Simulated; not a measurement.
# SiC: P on a C site

Aim: put P on a C site into a supercell of SiC, relax it, and see where its spin, its levels and any extra charge sit.

Method: DFT PBE, scalar-relativistic, plane waves, PAW.

## Step 1: The starting structure

It takes space group F-43m (No. 216, cubic). Conventional cell: a = 4.358 Å, b = 4.358 Å, c = 4.358 Å, α = 90.00°, β = 90.00°, γ = 90.00°. Around Si (site symmetry -43m) lie 4 C at 1.89 Å. C (site symmetry -43m) has 4 Si at 1.89 Å as nearest neighbours.

Coordinates:

```cif
data_structure
_symmetry_space_group_name_H-M 'F-43m'
_symmetry_Int_Tables_number 216
_cell_length_a 4.3580
_cell_length_b 4.3580
_cell_length_c 4.3580
_cell_angle_alpha 90.000
_cell_angle_beta 90.000
_cell_angle_gamma 90.000
_cell_volume 82.77
loop_
_atom_site_label
_atom_site_type_symbol
_atom_site_symmetry_multiplicity
_atom_site_Wyckoff_symbol
_atom_site_fract_x
_atom_site_fract_y
_atom_site_fract_z
_atom_site_occupancy
Si1 Si 4 a 0.00000 0.00000 0.00000 1
C1 C 4 c 0.25000 0.75000 0.75000 1
```

The runs take a perfect supercell of 54 atoms; the defect goes to fractional position (0.083, 0.083, 0.083).

## Step 2: The perfect supercell

File input.yaml:

```yaml
crystal:
  lattice:
    - [0.0, 6.537, 6.537]
    - [6.537, 0.0, 6.537]
    - [6.537, 6.537, 0.0]
  atoms:
    - { symbol: Si, position: [0.0, 0.0, 0.0] }
    - { symbol: Si, position: [0.0, 0.0, 0.333333] }
    - { symbol: Si, position: [0.0, 0.0, 0.666667] }
    - { symbol: Si, position: [0.0, 0.333333, 0.0] }
    - { symbol: Si, position: [0.0, 0.333333, 0.333333] }
    - { symbol: Si, position: [0.0, 0.333333, 0.666667] }
    - { symbol: Si, position: [0.0, 0.666667, 0.0] }
    - { symbol: Si, position: [0.0, 0.666667, 0.333333] }
    - { symbol: Si, position: [0.0, 0.666667, 0.666667] }
    - { symbol: Si, position: [0.333333, 0.0, 0.0] }
    - { symbol: Si, position: [0.333333, 0.0, 0.333333] }
    - { symbol: Si, position: [0.333333, 0.0, 0.666667] }
    - { symbol: Si, position: [0.333333, 0.333333, 0.0] }
    - { symbol: Si, position: [0.333333, 0.333333, 0.333333] }
    - { symbol: Si, position: [0.333333, 0.333333, 0.666667] }
    - { symbol: Si, position: [0.333333, 0.666667, 0.0] }
    - { symbol: Si, position: [0.333333, 0.666667, 0.333333] }
    - { symbol: Si, position: [0.333333, 0.666667, 0.666667] }
    - { symbol: Si, position: [0.666667, 0.0, 0.0] }
    - { symbol: Si, position: [0.666667, 0.0, 0.333333] }
    - { symbol: Si, position: [0.666667, 0.0, 0.666667] }
    - { symbol: Si, position: [0.666667, 0.333333, 0.0] }
    - { symbol: Si, position: [0.666667, 0.333333, 0.333333] }
    - { symbol: Si, position: [0.666667, 0.333333, 0.666667] }
    - { symbol: Si, position: [0.666667, 0.666667, 0.0] }
    - { symbol: Si, position: [0.666667, 0.666667, 0.333333] }
    - { symbol: Si, position: [0.666667, 0.666667, 0.666667] }
    - { symbol: C, position: [0.083333, 0.083333, 0.083333] }
    - { symbol: C, position: [0.083333, 0.083333, 0.416667] }
    - { symbol: C, position: [0.083333, 0.083333, 0.75] }
    - { symbol: C, position: [0.083333, 0.416667, 0.083333] }
    - { symbol: C, position: [0.083333, 0.416667, 0.416667] }
    - { symbol: C, position: [0.083333, 0.416667, 0.75] }
    - { symbol: C, position: [0.083333, 0.75, 0.083333] }
    - { symbol: C, position: [0.083333, 0.75, 0.416667] }
    - { symbol: C, position: [0.083333, 0.75, 0.75] }
    - { symbol: C, position: [0.416667, 0.083333, 0.083333] }
    - { symbol: C, position: [0.416667, 0.083333, 0.416667] }
    - { symbol: C, position: [0.416667, 0.083333, 0.75] }
    - { symbol: C, position: [0.416667, 0.416667, 0.083333] }
    - { symbol: C, position: [0.416667, 0.416667, 0.416667] }
    - { symbol: C, position: [0.416667, 0.416667, 0.75] }
    - { symbol: C, position: [0.416667, 0.75, 0.083333] }
    - { symbol: C, position: [0.416667, 0.75, 0.416667] }
    - { symbol: C, position: [0.416667, 0.75, 0.75] }
    - { symbol: C, position: [0.75, 0.083333, 0.083333] }
    - { symbol: C, position: [0.75, 0.083333, 0.416667] }
    - { symbol: C, position: [0.75, 0.083333, 0.75] }
    - { symbol: C, position: [0.75, 0.416667, 0.083333] }
    - { symbol: C, position: [0.75, 0.416667, 0.416667] }
    - { symbol: C, position: [0.75, 0.416667, 0.75] }
    - { symbol: C, position: [0.75, 0.75, 0.083333] }
    - { symbol: C, position: [0.75, 0.75, 0.416667] }
    - { symbol: C, position: [0.75, 0.75, 0.75] }
basis:
  ecutwfc: 420
  fft_grid_basis: typed
kpoints:
  mp_grid: { grid: [2, 2, 2] }
hamiltonian:
  xc: pbe
  pseudopotentials: { kind: paw }
scf:
  occupations: { method: gaussian, width: 0.05 }
output:
  forces: true
  stress: false
  eigenvalues: true
  bader: false
  write_density: true
  volumetric_format: npy
```

Launch:

```console
$ dft run input.yaml --threads 4 --pin off --max-ram 10240MiB --backend cpu --events-out ev --progress --plain --runs-dir out
```

Output, cut to the lines that bear on the results:

```text
Warning: the atoms were moved onto the symmetric positions of the space group found under crystal.symmetry.tolerance 1.0e-5 (fractional; no operation is sought that the atoms, as they stand in a round, miss by more than twice it, and no atom is moved by as much as it), and the run uses [...]
Warning: RAYON_NUM_THREADS=4 ignored (pool sized by the plan → 4); use --threads N
[...]
Pseudopotentials: kind: paw
Pseudopotential: Si, paw, valence charge 4, recommended cutoff 420 eV (normal), Si.paw
Pseudopotential: C, paw, valence charge 4, recommended cutoff 420 eV (normal), C.paw
Functional definition: PBE
[...]
Crystal: 54 atoms, lattice volume = 558.683 Å³
Basis set: ecut = 420 eV, 10969 PW (Γ), exchange–correlation on 128×128×128 points (8 copies of the dense FFT grid, shifted against one another)
[...]
k-points: 3 of 8
[...]
SCF iter   1: F=—  HF=-23952.952228 eV  |F-HF|=—  |Δ(HF+E_count)|=         —  Δρ=1.66e-3  dr2=1.30e-2  ethr=1.77e-3  ⟨swp⟩=6.0  Hψ=2235  notcnv=0  defer=33
[...]
SCF iter   6: F=-23952.955833 eV  HF=-23952.955833 eV  |F-HF|=8.69e-10  |Δ(HF+E_count)|=   3.89e-7  Δρ=7.86e-7  dr2=3.58e-9  ethr=4.63e-11  ⟨swp⟩=8.0  Hψ=1464  notcnv=0
[...]
SCF converged after 6 iterations
Free energy (F): -23952.955833 eV
[...]
E sigma→0 (E₀):  -23952.955833 eV
Fermi energy:    10.163860 eV
[...]
--- Forces (eV/Å), atoms counted from 1 ---
  atom   1  Si     0.00000000    -0.00000000     0.00000000
  atom   2  Si     0.00000000    -0.00000000     0.00000000
  atom   3  Si     0.00000000    -0.00000000     0.00000000
  atom   4  Si     0.00000000    -0.00000000     0.00000000
  atom   5  Si     0.00000000    -0.00000000     0.00000000
  atom   6  Si     0.00000000    -0.00000000    -0.00000000
  atom   7  Si     0.00000000    -0.00000000     0.00000000
  atom   8  Si     0.00000000    -0.00000000     0.00000000
[...]
--- Band table (eV) ---
[...]
```

Run time: 6.3 s. Hardware: 4 threads of Arm Neoverse N1, shared host; peak memory 1.7 GiB.

## Step 3: Relaxing the defect cell


File input.yaml:

```yaml
crystal:
  lattice:
    - [0.0, 6.537, 6.537]
    - [6.537, 0.0, 6.537]
    - [6.537, 6.537, 0.0]
  atoms:
    - { symbol: Si, position: [0.0045294288, 0.0043112375, -0.0020098853], spin: 0.5 }
    - { symbol: Si, position: [-0.0024762668, -0.0065537488, 0.34338885], spin: 0.5 }
    - { symbol: Si, position: [0.0, 0.0, 0.666667] }
    - { symbol: Si, position: [0.0011217971, 0.3390555962, -0.0032546634], spin: 0.5 }
    - { symbol: Si, position: [0.0, 0.333333, 0.333333] }
    - { symbol: Si, position: [0.0, 0.333333, 0.666667] }
    - { symbol: Si, position: [0.0, 0.666667, 0.0] }
    - { symbol: Si, position: [0.0, 0.666667, 0.333333] }
    - { symbol: Si, position: [0.0, 0.666667, 0.666667] }
    - { symbol: Si, position: [0.33455513, -0.0020658595, 0.0001796161], spin: 0.5 }
    - { symbol: Si, position: [0.333333, 0.0, 0.333333] }
    - { symbol: Si, position: [0.333333, 0.0, 0.666667] }
    - { symbol: Si, position: [0.333333, 0.333333, 0.0] }
    - { symbol: Si, position: [0.333333, 0.333333, 0.333333] }
    - { symbol: Si, position: [0.333333, 0.333333, 0.666667] }
    - { symbol: Si, position: [0.333333, 0.666667, 0.0] }
    - { symbol: Si, position: [0.333333, 0.666667, 0.333333] }
    - { symbol: Si, position: [0.333333, 0.666667, 0.666667] }
    - { symbol: Si, position: [0.666667, 0.0, 0.0] }
    - { symbol: Si, position: [0.666667, 0.0, 0.333333] }
    - { symbol: Si, position: [0.666667, 0.0, 0.666667] }
    - { symbol: Si, position: [0.666667, 0.333333, 0.0] }
    - { symbol: Si, position: [0.666667, 0.333333, 0.333333] }
    - { symbol: Si, position: [0.666667, 0.333333, 0.666667] }
    - { symbol: Si, position: [0.666667, 0.666667, 0.0] }
    - { symbol: Si, position: [0.666667, 0.666667, 0.333333] }
    - { symbol: Si, position: [0.666667, 0.666667, 0.666667] }
    - { symbol: P, position: [0.0897299587, 0.0838029821, 0.0830229977], spin: 0.5 }
    - { symbol: C, position: [0.0877787271, 0.0782390565, 0.4196357042] }
    - { symbol: C, position: [0.0799942686, 0.0823434216, 0.7528236452] }
    - { symbol: C, position: [0.0864647992, 0.4134203124, 0.0817092956] }
    - { symbol: C, position: [0.083333, 0.416667, 0.416667] }
    - { symbol: C, position: [0.0851053579, 0.4142643977, 0.7511388491] }
    - { symbol: C, position: [0.0811901275, 0.7472873782, 0.086012796] }
    - { symbol: C, position: [0.0798634523, 0.749539977, 0.4203376501] }
    - { symbol: C, position: [0.083333, 0.75, 0.75] }
    - { symbol: C, position: [0.420194455, 0.0747363356, 0.08575905] }
    - { symbol: C, position: [0.416667, 0.083333, 0.416667] }
    - { symbol: C, position: [0.4181152208, 0.0791856205, 0.746871933] }
    - { symbol: C, position: [0.416667, 0.416667, 0.083333] }
    - { symbol: C, position: [0.416667, 0.416667, 0.416667] }
    - { symbol: C, position: [0.416667, 0.416667, 0.75] }
    - { symbol: C, position: [0.4172838796, 0.7485794684, 0.0855834393] }
    - { symbol: C, position: [0.416667, 0.75, 0.416667] }
    - { symbol: C, position: [0.416667, 0.75, 0.75] }
    - { symbol: C, position: [0.753108359, 0.0820481574, 0.0760534048] }
    - { symbol: C, position: [0.7531808703, 0.0893634001, 0.4120340134] }
    - { symbol: C, position: [0.75, 0.083333, 0.75] }
    - { symbol: C, position: [0.756898023, 0.4157479835, 0.0775712585] }
    - { symbol: C, position: [0.75, 0.416667, 0.416667] }
    - { symbol: C, position: [0.75, 0.416667, 0.75] }
    - { symbol: C, position: [0.75, 0.75, 0.083333] }
    - { symbol: C, position: [0.75, 0.75, 0.416667] }
    - { symbol: C, position: [0.75, 0.75, 0.75] }
magnetization:
  spin_polarized: true
basis:
  ecutwfc: 420
  fft_grid_basis: typed
kpoints:
  mp_grid: { grid: [2, 2, 2] }
hamiltonian:
  xc: pbe
  pseudopotentials: { kind: paw }
scf:
  occupations: { method: gaussian, width: 0.05 }
output:
  forces: true
  stress: false
  eigenvalues: false
  bader: false
  write_density: false
  volumetric_format: npy
  populations: true
relax:
  adjacent_minimum: "off"
  max_steps: 25
  f_tol: 0.05
```

Launch:

```console
$ dft run input.yaml --threads 4 --pin off --max-ram 10240MiB --backend cpu --events-out ev --progress --plain --runs-dir out
```

Output:

```text
settings of this run that can trade accuracy for cost: output.eigenvalues: false. Do not mix this run's numbers with those of runs without the same settings; the input reference describes each key
Warning: RAYON_NUM_THREADS=4 ignored (pool sized by the plan → 4); use --threads N
Engine: dft, aarch64-unknown-linux-gnu
[... 2 set-up lines as earlier in the session ...]
Pseudopotential: P, paw, valence charge 5, recommended cutoff 420 eV (normal), P.paw
[... 2 set-up lines as earlier in the session ...]
  parameter kappa = 0.804
  parameter beta = 0.06672455060314922
  exchange = pbe_x(kappa = kappa, mu = beta*pi^2/3)
  correlation = pbe_c(beta = beta)
Crystal: 54 atoms, lattice volume = 558.683 Å³
Basis set: ecut = 420 eV, 10969 PW (Γ), exchange–correlation on 128×128×128 points (8 copies of the dense FFT grid, shifted against one another)
Bands: 164, of which v1, the nominal top of the filled ones, is band 109 counted from 1 (108 counted from 0)
Symmetry: 1 space group operations
Space group: P1 (ITA 1), of the structure as read, at distance tolerance 8.2e-5 Å
Magnetic group: BNS 1.1 (UNI 1), of the structure as read, at distance tolerance 8.2e-5 Å
k-points: 8
Non-local potential: Si, projectors of the file, l = 0: 2, l = 1: 2, l = 2: 2
Non-local potential: P, projectors of the file, l = 0: 2, l = 1: 2, l = 2: 2
Non-local potential: C, projectors of the file, l = 0: 2, l = 1: 2, l = 2: 1
PAW form: soft (Blöchl's): semilocal exchange-correlation on the pseudo side does not see the compensation charge
PAW one-centre angular grid: Si, 110 points (default); XC on 64 Gauss nodes
PAW one-centre angular grid: P, 110 points (default); XC on 64 Gauss nodes
PAW one-centre angular grid: C, 110 points (default); XC on 64 Gauss nodes
Initial density: superposition of atomic densities (chi_scale 0.1, normalization cell)
Starting moments: Σ|m| = 2.5 μB on 5 of 54 sites
Initial wavefunctions: pseudopotential atomic-orbital guess
Functional: x = pbe(κ = 0.804, μ = 0.2195149727645171), c = pbe(β = 0.06672455060314922)
SCF iter   1: F=—  HF=-24497.633262 eV  |F-HF|=—  |Δ(HF+E_count)|=         —  Δρ=7.56e-2 (↑7.51e-2 ↓7.56e-2)  dr2=1.55e2  dr2_m=1.48e-1  M=0.250 μB ∫|m|=0.487 μB  β_m=0.30  ethr=3.10e-3  ⟨swp⟩=7.2  Hψ=12836  notcnv=0  defer=352
preconditioner: auto → Kerker (q_TF=auto, 2.330 Å⁻¹)  [metal: Δε(μ)=0.019 eV  Ē_g=12.838 eV  σ=0.050 eV  W_gap=0.21  n_scr=112 (ndim 8)  ℏωp=23.1 eV  f_vac=0.000  D(μ)=6.46/eV (n_scr^D=26)]
spin=Collinear: Kerker preconditioning applied to the charge; magnetization (m = ρ↑ − ρ↓) channel mixes plain (no charge-response kernel on spin).
SCF iter   2: F=—  HF=-24468.615312 eV  |F-HF|=—  |Δ(HF+E_count)|=    2.90e1  Δρ=4.68e-2 (↑4.65e-2 ↓4.68e-2)  dr2=5.94e1  dr2_m=7.50e-2  M=0.250 μB ∫|m|=0.436 μB  β_m=0.30  ethr=3.10e-3  ⟨swp⟩=2.6  Hψ=4852  notcnv=0  defer=800
SCF iter   3: F=—  HF=-24451.378516 eV  |F-HF|=—  |Δ(HF+E_count)|=    1.72e1  Δρ=1.55e-2 (↑1.50e-2 ↓1.55e-2)  dr2=3.12e0  dr2_m=3.73e-2  M=0.250 μB ∫|m|=0.413 μB  β_m=0.30  ethr=3.10e-3  ⟨swp⟩=3.5  Hψ=4824  notcnv=0  defer=800
SCF iter   4: F=—  HF=-24451.041686 eV  |F-HF|=—  |Δ(HF+E_count)|=   3.37e-1  Δρ=4.69e-3 (↑4.39e-3 ↓4.69e-3)  dr2=2.91e-1  dr2_m=1.92e-2  M=0.246 μB ∫|m|=0.361 μB  β_m=0.30  ethr=1.44e-3  ⟨swp⟩=1.9  Hψ=3011  notcnv=0  defer=800
SCF iter   5: F=—  HF=-24451.090292 eV  |F-HF|=—  |Δ(HF+E_count)|=   4.86e-2  Δρ=2.31e-3 (↑2.31e-3 ↓2.17e-3)  dr2=4.27e-2  dr2_m=1.03e-2  M=0.237 μB ∫|m|=0.325 μB  β_m=0.30  ethr=1.34e-4  ⟨swp⟩=3.0  Hψ=3636  notcnv=0  defer=800
SCF iter   6: F=—  HF=-24451.112541 eV  |F-HF|=—  |Δ(HF+E_count)|=   2.22e-2  Δρ=1.12e-3 (↑1.05e-3 ↓1.12e-3)  dr2=2.39e-3  dr2_m=5.61e-3  M=0.225 μB ∫|m|=0.295 μB  β_m=0.30  ethr=1.97e-5  ⟨swp⟩=2.0  Hψ=3698  notcnv=0  defer=800
[... 130 lines left out ...]
    - { symbol: Si, position: [0.6671651986806002, 0.6661734880901935, 0.6666219976636664] }
    - { symbol: P, position: [0.08387104815362921, 0.08288746163397971, 0.08334860422222937] }
    - { symbol: C, position: [0.08448289435426308, 0.08349899131342335, 0.41978600977994285] }
    - { symbol: C, position: [0.0844787820372475, 0.08348329964400929, 0.7456857223273162] }
    - { symbol: C, position: [0.08447799792710511, 0.419354913149398, 0.08391998694387909] }
    - { symbol: C, position: [0.0839406801184644, 0.41621981362553023, 0.4166489137925195] }
    - { symbol: C, position: [0.08448091999818769, 0.41937214884514656, 0.7456848596399491] }
    - { symbol: C, position: [0.08448355681722536, 0.7452614092202068, 0.08392788165960846] }
    - { symbol: C, position: [0.08448665255840587, 0.7452523357068783, 0.41979310307484274] }
    - { symbol: C, position: [0.08407649982240428, 0.7494991133688813, 0.7499527628070795] }
    - { symbol: C, position: [0.42033116927102254, 0.08350162444692599, 0.0839223795150239] }
    - { symbol: C, position: [0.4172041011837261, 0.08295610944726439, 0.41664536982973127] }
    - { symbol: C, position: [0.4203435645883626, 0.08349862017190274, 0.7456915848831052] }
    - { symbol: C, position: [0.41720516771996974, 0.4162121206707744, 0.08340410952445992] }
    - { symbol: C, position: [0.4172146389651197, 0.4162191374315245, 0.41664906957814074] }
    - { symbol: C, position: [0.4172666143735235, 0.4162819855901434, 0.7499542070450332] }
    - { symbol: C, position: [0.42034365083248826, 0.7452726524004729, 0.08392101295668497] }
    - { symbol: C, position: [0.4172626372144279, 0.7495283822406749, 0.41670932496742075] }
    - { symbol: C, position: [0.4172719464505771, 0.7495246182650576, 0.7499589493404323] }
    - { symbol: C, position: [0.7462494515813203, 0.08348730497411183, 0.08393078957637978] }
    - { symbol: C, position: [0.7462363016065545, 0.08349386769921835, 0.4198001578587844] }
    - { symbol: C, position: [0.7504867819954428, 0.08308043126617198, 0.7499550762996327] }
    - { symbol: C, position: [0.7462511253255929, 0.41935164406108083, 0.08393214088750012] }
    - { symbol: C, position: [0.7505146972148014, 0.41627471163556123, 0.4167160664727745] }
    - { symbol: C, position: [0.7505187501769409, 0.416277645480987, 0.7499601375898723] }
    - { symbol: C, position: [0.7505036923022395, 0.7495137505374259, 0.08350218082528593] }
    - { symbol: C, position: [0.7505180035022035, 0.749520863096843, 0.4167220610413721] }
    - { symbol: C, position: [0.7504885170154648, 0.7495057408470106, 0.7499533039833661] }
--- Löwdin populations: 54 sites ---
  site symbol       q [e]    m [muB]
     0     Si      3.0879     0.0039
     1     Si      3.0880     0.0040
     2     Si      2.9495     0.0030
     3     Si      3.0879     0.0039
     4     Si      2.9408     0.0015
     5     Si      2.9409     0.0015
     6     Si      2.9494     0.0030
     7     Si      2.9408     0.0015
     8     Si      2.9495     0.0030
     9     Si      3.0879     0.0039
    10     Si      2.9408     0.0015
    11     Si      2.9409     0.0015
    12     Si      2.9409     0.0015
    13     Si      2.9452     0.0013
    14     Si      2.9409     0.0015
    15     Si      2.9409     0.0015
    16     Si      2.9408     0.0015
    17     Si      2.9488     0.0007
    18     Si      2.9494     0.0030
    19     Si      2.9408     0.0015
    20     Si      2.9495     0.0030
    21     Si      2.9409     0.0015
    22     Si      2.9408     0.0015
    23     Si      2.9488     0.0007
    24     Si      2.9494     0.0030
    25     Si      2.9489     0.0007
    26     Si      2.9488     0.0007
    27      P      5.0361     0.0034
    28      C      4.9874     0.0004
    29      C      4.9874     0.0004
    30      C      4.9874     0.0004
    31      C      4.9809     0.0004
    32      C      4.9874     0.0004
    33      C      4.9874     0.0004
    34      C      4.9875     0.0004
    35      C      4.9847     0.0006
    36      C      4.9874     0.0004
    37      C      4.9809     0.0004
    38      C      4.9874     0.0004
    39      C      4.9809     0.0004
    40      C      4.9809     0.0004
    41      C      4.9840     0.0007
    42      C      4.9874     0.0004
    43      C      4.9840     0.0007
    44      C      4.9840     0.0007
    45      C      4.9874     0.0004
    46      C      4.9874     0.0004
    47      C      4.9847     0.0006
    48      C      4.9874     0.0004
    49      C      4.9840     0.0007
    50      C      4.9840     0.0007
    51      C      4.9847     0.0007
    52      C      4.9840     0.0007
    53      C      4.9847     0.0006
  spilling = 0.010457 (of n_electrons = 217.000000)
settings of this run that can trade accuracy for cost: output.eigenvalues: false. Do not mix this run's numbers with those of runs without the same settings; the input reference describes each key
```

Wall time 4.2 min (4 threads of Arm Neoverse N1, shared host); peak memory 3 GiB.

```tsv
step	energy from step 1 (eV)	largest force component (eV/Å)
1	0.000	7.102
2	-3.892	1.776
3	-4.191	0.406
4	-4.215	0.105
5	-4.218	0.004
```

[end of part 1 of 3]
